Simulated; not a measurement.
# CuHO2 (triplet): B2PLYP, RPA-PBE over vertical spin and charge gaps, def2-SVP, part 2 of 2

Gaussian basis; def2-SVP, all electrons in the functionals, frozen cores in the correlation of double hybrids and RPA. Earlier steps stand in the parts before.

### 10 RPA-PBE, charge 1, doublet

Input file in.yaml:

```yaml
crystal:
  periodic: [false, false, false]
  atoms:
    - {symbol: Cu, position_ang: [0.000000, 0.000288, 0.000000]}
    - {symbol: O, position_ang: [0.000000, 0.044480, -1.711810]}
    - {symbol: O, position_ang: [0.000000, 0.044481, 1.711810]}
    - {symbol: H, position_ang: [0.000000, -1.430279, 0.000000]}
basis:
  gaussian: {orbitals: def2-SVP}
total_charge: 1
magnetization: {spin_polarized: true, initial_magnetization: 1}
hamiltonian: {xc: {name: PBE}}
correlation: {method: rpa, electrons: outside_noble_gas}
```

The run is started by

```bash
> dft run in.yaml --threads 1 --pin off --events-out ev --progress --plain --max-ram 4096MiB --backend cpu
```

The program printed:

```text
Functional definition: PBE
  name "PBE"
  cite "Perdew, Burke & Ernzerhof, Phys. Rev. Lett. 77, 3865 (1996) doi:10.1103/PhysRevLett.77.3865"
  parent pbe
  parameter kappa = 0.804
  parameter beta = 0.06672455060314922
  exchange = pbe_x(kappa = kappa, mu = beta*pi^2/3)
  correlation = pbe_c(beta = beta)
654 factors; integrals over basis functions are off by at most 1.2e-3 eV
mean field evaluation 1: about -48701.0381 eV, gradient 5.9e1 eV
mean field evaluation 2: about -48701.0311 eV, gradient 5.9e1 eV
mean field evaluation 4: about -48686.3478 eV, gradient 7.4e1 eV
mean field evaluation 8: about -48713.7599 eV, gradient 5.0e-1 eV
mean field evaluation 16: about -48714.4421 eV, gradient 1.4e-6 eV
mean field evaluation 32: about -48703.3798 eV, gradient 2.7e1 eV
mean field evaluation 64: about -48655.3469 eV, gradient 1.5e2 eV
mean field evaluation 96: about -48644.3662 eV, gradient 1.6e2 eV
mean field evaluation 128: about -48709.9498 eV, gradient 2.0e1 eV
mean field evaluation 160: about -48701.0381 eV, gradient 5.9e1 eV
mean field evaluation 192: about -48713.6221 eV, gradient 6.3e-5 eV
mean field evaluation 224: about -48712.6664 eV, gradient 4.8e-3 eV
mean field evaluation 256: about -48713.8231 eV, gradient 4.9e-1 eV
mean field evaluation 288: about -48713.8981 eV, gradient 8.1e-3 eV
mean field evaluation 320: about -48714.4418 eV, gradient 1.1e-1 eV
mean field evaluation 352: about -48714.2718 eV, gradient 3.3e-1 eV
mean field evaluation 384: about -48714.3730 eV, gradient 1.5e0 eV
mean field evaluation 416: about -48712.9704 eV, gradient 5.0e-1 eV
mean field evaluation 448: about -48713.0924 eV, gradient 1.6e0 eV
mean field evaluation 480: about -48714.4311 eV, gradient 6.7e-1 eV
mean field evaluation 512: about -48714.4337 eV, gradient 3.9e-1 eV
mean field evaluation 544: about -48713.6729 eV, gradient 3.5e0 eV
mean field evaluation 576: about -48651.3453 eV, gradient 8.0e1 eV
mean field -48714.44213061 eV, -1790.2227284651 hartree, gradient 3.2e-6 eV, S^2 1.659848; 34 other end points of the search recorded, 0 dependent functions left out
11 core orbitals not correlated: weight in the atoms' cores, before any rotation towards them, 1.000 or more for the frozen orbitals, at most 0.000 for the correlated occupied ones
reference -48657.74276676 eV, -1788.1390652757 hartree; 12, 11 occupied and 41, 42 virtual orbitals, 654 factors
Total energy: -48686.08641594 eV, -1789.1806751713 hartree
```

It took 79 s on 1 thread of AMD EPYC 7R13, shared host.

From the report: ⟨S²⟩ of the determinant 1.660 (pure doublet: 0.75). The determinant is far from a pure spin state, so its energy mixes those of several spin states (harmless only where they are near-degenerate, as at dissociation).

From charge 0, triplet: +1035.2 kJ/mol.

### 11 RPA-PBE, charge 1, quartet

in.yaml: that of step 10 with these lines changed.

```diff
@@ -10,3 +10,3 @@
 total_charge: 1
-magnetization: {spin_polarized: true, initial_magnetization: 1}
+magnetization: {spin_polarized: true, initial_magnetization: 3}
 hamiltonian: {xc: {name: PBE}}
```

Same command.

The program printed:

```text
Functional definition: PBE
  name "PBE"
  cite "Perdew, Burke & Ernzerhof, Phys. Rev. Lett. 77, 3865 (1996) doi:10.1103/PhysRevLett.77.3865"
  parent pbe
  parameter kappa = 0.804
  parameter beta = 0.06672455060314922
  exchange = pbe_x(kappa = kappa, mu = beta*pi^2/3)
  correlation = pbe_c(beta = beta)
654 factors; integrals over basis functions are off by at most 1.2e-3 eV
mean field evaluation 1: about -48701.2592 eV, gradient 6.1e1 eV
mean field evaluation 2: about -48701.2522 eV, gradient 6.1e1 eV
mean field evaluation 4: about -48691.2546 eV, gradient 6.7e1 eV
mean field evaluation 8: about -48714.5458 eV, gradient 2.4e-2 eV
mean field evaluation 16: about -48713.4123 eV, gradient 5.9e0 eV
mean field evaluation 32: about -48713.3179 eV, gradient 2.6e0 eV
mean field evaluation 64: about -48714.5389 eV, gradient 4.7e-1 eV
mean field evaluation 96: about -48714.3824 eV, gradient 3.2e-1 eV
mean field evaluation 128: about -48714.3896 eV, gradient 2.8e-1 eV
mean field -48714.54338125 eV, -1790.2264493576 hartree, gradient 1.2e-6 eV, S^2 3.802093; 12 other end points of the search recorded, 0 dependent functions left out
11 core orbitals not correlated: weight in the atoms' cores, before any rotation towards them, 1.000 or more for the frozen orbitals, at most 0.000 for the correlated occupied ones
reference -48658.99860300 eV, -1788.1852164063 hartree; 13, 10 occupied and 40, 43 virtual orbitals, 654 factors
Total energy: -48686.28089660 eV, -1789.1878222036 hartree
```

It took 22 s on 1 thread of AMD EPYC 7R13, shared host.

From the report: ⟨S²⟩ of the determinant 3.802 (pure quartet: 3.75).

From charge 0, triplet: +1016.4 kJ/mol.

### 12 Against the wave-function levels

No level is safe as a reference over these points; UCCSD(T) serves as a yardstick only. It comes from earlier runs at the same points. Energies in kJ/mol, counted from charge 0, triplet; blanks weren't run or aren't comparable.

```tsv
level	triplet to singlet	triplet to quintet	ionisation to the doublet cation	ionisation to the quartet cation
UCCSD(T)	5.2	153.9	997.5	975.5
B2PLYP	0.5	129.8	1048.0	1014.9
RPA-PBE	35.4	161.9	1035.2	1016.4
```

Largest miss and mean time a point (UCCSD(T) took 2.4 min a point; shared hosts):

```tsv
level	largest miss (kJ/mol)	where	time a point
B2PLYP	+50.5	ionisation to the doublet cation	33 s
RPA-PBE	+40.9	ionisation to the quartet cation	39 s
```

### 13 Outcome

What follows sums up all 2 parts.

| quantity | value |
| --- | --- |
| triplet to singlet, UCCSD(T) | 5.2 kJ/mol |
| triplet to quintet, UCCSD(T) | 153.9 kJ/mol |
| ionisation to the doublet cation, UCCSD(T) | 997.5 kJ/mol |
| ionisation to the quartet cation, UCCSD(T) | 975.5 kJ/mol |
| largest miss, B2PLYP | +50.5 kJ/mol (ionisation to the doublet cation) |
| largest miss, RPA-PBE | +40.9 kJ/mol (ionisation to the quartet cation) |

**Reading.** Of the functionals, RPA-PBE keep the smallest largest miss at the points compared (at most 40.9 kJ/mol) and B2PLYP strays most (50.5 kJ/mol, at ionisation to the doublet cation). B2PLYP, RPA-PBE clearly break the spin symmetry at some points (⟨S²⟩ up to 1.50 above the pure value), so energy there is bought with a mixed spin. Functionals and the yardstick converge differently with the basis, so part of each miss in def2-SVP is the basis. The yardstick itself may be off where one determinant is a poor start.
